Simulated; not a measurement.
**Ga2S (singlet): inputs that go wrong**

3 inputs are run for Ga2S (singlet) as typed; the log has to tell whether the result can be used and what must change.

The runs use an electronic-structure code, Gaussian basis; the settings change from run to run.

20 further runs of the same task are left out: 6 for a known fault of the program, 10 that didn't finish, 4 set aside as unsound or not needed.

## (1) What is computed

The geometry is a PBE0/def2-TZVP stationary point (not a proven minimum). No spin-orbit coupling is included. The filled d shell of Ga may be among the frozen orbitals whatever the setting's name suggests; the logs give the count.

3 atoms, charge 0, spin multiplicity 1.

Atoms are counted from 1 here; the program's logs count them from 0.

Bond lengths: Ga1–S2 2.264 Å, S2–Ga3 2.264 Å. Angles: Ga1–S2–Ga3 180.0°.

## (2) Input 1

Contents of in.yaml:

```yaml
crystal:
  periodic: [false, false, false]
  atoms:
    - {symbol: Ga, position_ang: [0.000000, 0.000000, 2.264000]}
    - {symbol: S, position_ang: [0.000000, 0.000000, 0.000000]}
    - {symbol: Ga, position_ang: [0.000000, 0.000000, -2.264000]}
basis:
  gaussian: {orbitals: def2-SVP}
correlation: {active_space: {ras: {orbitals: [6, 0, 43], electrons: 9, max_holes: 2, max_particles: 2}, fixed_orbitals: true}}
output: {forces: true}
```

Launch:

```console
> dft run in.yaml --threads 1 --pin off --events-out ev --progress --plain --max-ram 2393MiB
```

Standard output:

```text
Functional definition: HF
  name "HF"
  cite "Fock, Z. Phys. 61, 126 (1930) doi:10.1007/BF01340294"
  parent pbe
  exchange = exact_x
  correlation = 0
796 factors; integrals over basis functions are off by at most 5.6e-4 eV
mean field evaluation 1: about -115469.8553 eV, gradient 1.8e1 eV
mean field evaluation 2: about -115469.8770 eV, gradient 1.8e1 eV
mean field evaluation 4: about -115471.1649 eV, gradient 1.1e0 eV
mean field evaluation 8: about -115471.1761 eV, gradient 1.1e-4 eV
mean field -115471.17610570 eV, -4243.4874527101 hartree, gradient 6.9e-7 eV, S^2 0.000000; 0 other end points of the search recorded, 0 dependent functions left out
reference -115471.17610570 eV, -4243.4874527101 hartree; 39, 39 occupied and 43, 43 virtual orbitals, 796 factors
Error: 9 electrons in 49 orbitals form no window around the highest filled level of the reference
```

Wall time 1.2 s (1 thread of Arm Neoverse V1, shared host).

What is wrong: The run stopped with an error. The electron count of the restricted space is wrong. Cure: count the correlated electrons again.

## (3) Input 2

Contents of in.yaml:

```yaml
crystal:
  periodic: [false, false, false]
  atoms:
    - {symbol: Ga, position_ang: [0.000000, 0.000000, 2.264000]}
    - {symbol: S, position_ang: [0.000000, 0.000000, 0.000000]}
    - {symbol: Ga, position_ang: [0.000000, 0.000000, -2.264000]}
basis:
  gaussian: {orbitals: cc-pVDZ}
correlation: {active_space: {ras: {orbitals: [6, 0, 33], electrons: 13, max_holes: 2, max_particles: 2}, fixed_orbitals: true}}
scf: {lower_state_search: light}
output: {forces: true}
```

Launched as before.

Standard output:

```text
Functional definition: HF
  name "HF"
  cite "Fock, Z. Phys. 61, 126 (1930) doi:10.1007/BF01340294"
  parent pbe
  exchange = exact_x
  correlation = 0
840 factors; integrals over basis functions are off by at most 4.6e-4 eV
mean field evaluation 1: about -115485.0058 eV, gradient 1.9e1 eV
mean field evaluation 2: about -115485.0559 eV, gradient 1.9e1 eV
mean field evaluation 4: about -115486.4579 eV, gradient 1.0e0 eV
mean field evaluation 8: about -115486.4718 eV, gradient 1.9e-3 eV
mean field -115486.47179001 eV, -4244.0495587409 hartree, gradient 7.4e-7 eV, S^2 0.000000; 0 other end points of the search recorded, 0 dependent functions left out
reference -115486.47179001 eV, -4244.0495587409 hartree; 39, 39 occupied and 33, 33 virtual orbitals, 840 factors
Error: 13 electrons in 39 orbitals form no window around the highest filled level of the reference
```

Wall time 1.5 s (1 thread of Arm Neoverse V1, shared host).

**Diagnosis.** The run stopped with an error. The electron count of the restricted space is wrong. Fix: count the correlated electrons again.

## (4) Input 3

Contents of in.yaml:

```yaml
crystal:
  periodic: [false, false, false]
  atoms:
    - {symbol: Ga, position_ang: [0.000000, 0.000000, 2.264000]}
    - {symbol: S, position_ang: [0.000000, 0.000000, 0.000000]}
    - {symbol: Ga, position_ang: [0.000000, 0.000000, -2.264000]}
basis:
  gaussian: {orbitals: def2-SVPD}
magnetization: {spin_polarized: false}
correlation: {method: fic_mrcisd_q, electrons: outside_noble_gas}
```

Launched as before.

Standard output:

```text
Error: this correlation method needs an active space: name one as the reference
```

It took 0.03 s on 1 thread of Arm Neoverse V1, shared host.

Diagnosis: The run was refused. This method needs an active space and has none. Cure: add an active_space block.

## (5) Summary

```
input                     level                ended                                                cause    time
    1             CISD/def2-SVP  stopped by an error  the electron count of the restricted space is wrong   1.2 s
    2              CISD/cc-pVDZ  stopped by an error  the electron count of the restricted space is wrong   1.5 s
    3  'fic_mrcisd_q'/def2-SVPD              refused       this method needs an active space and has none  0.03 s
```

2 stopped by an error, 1 refused.
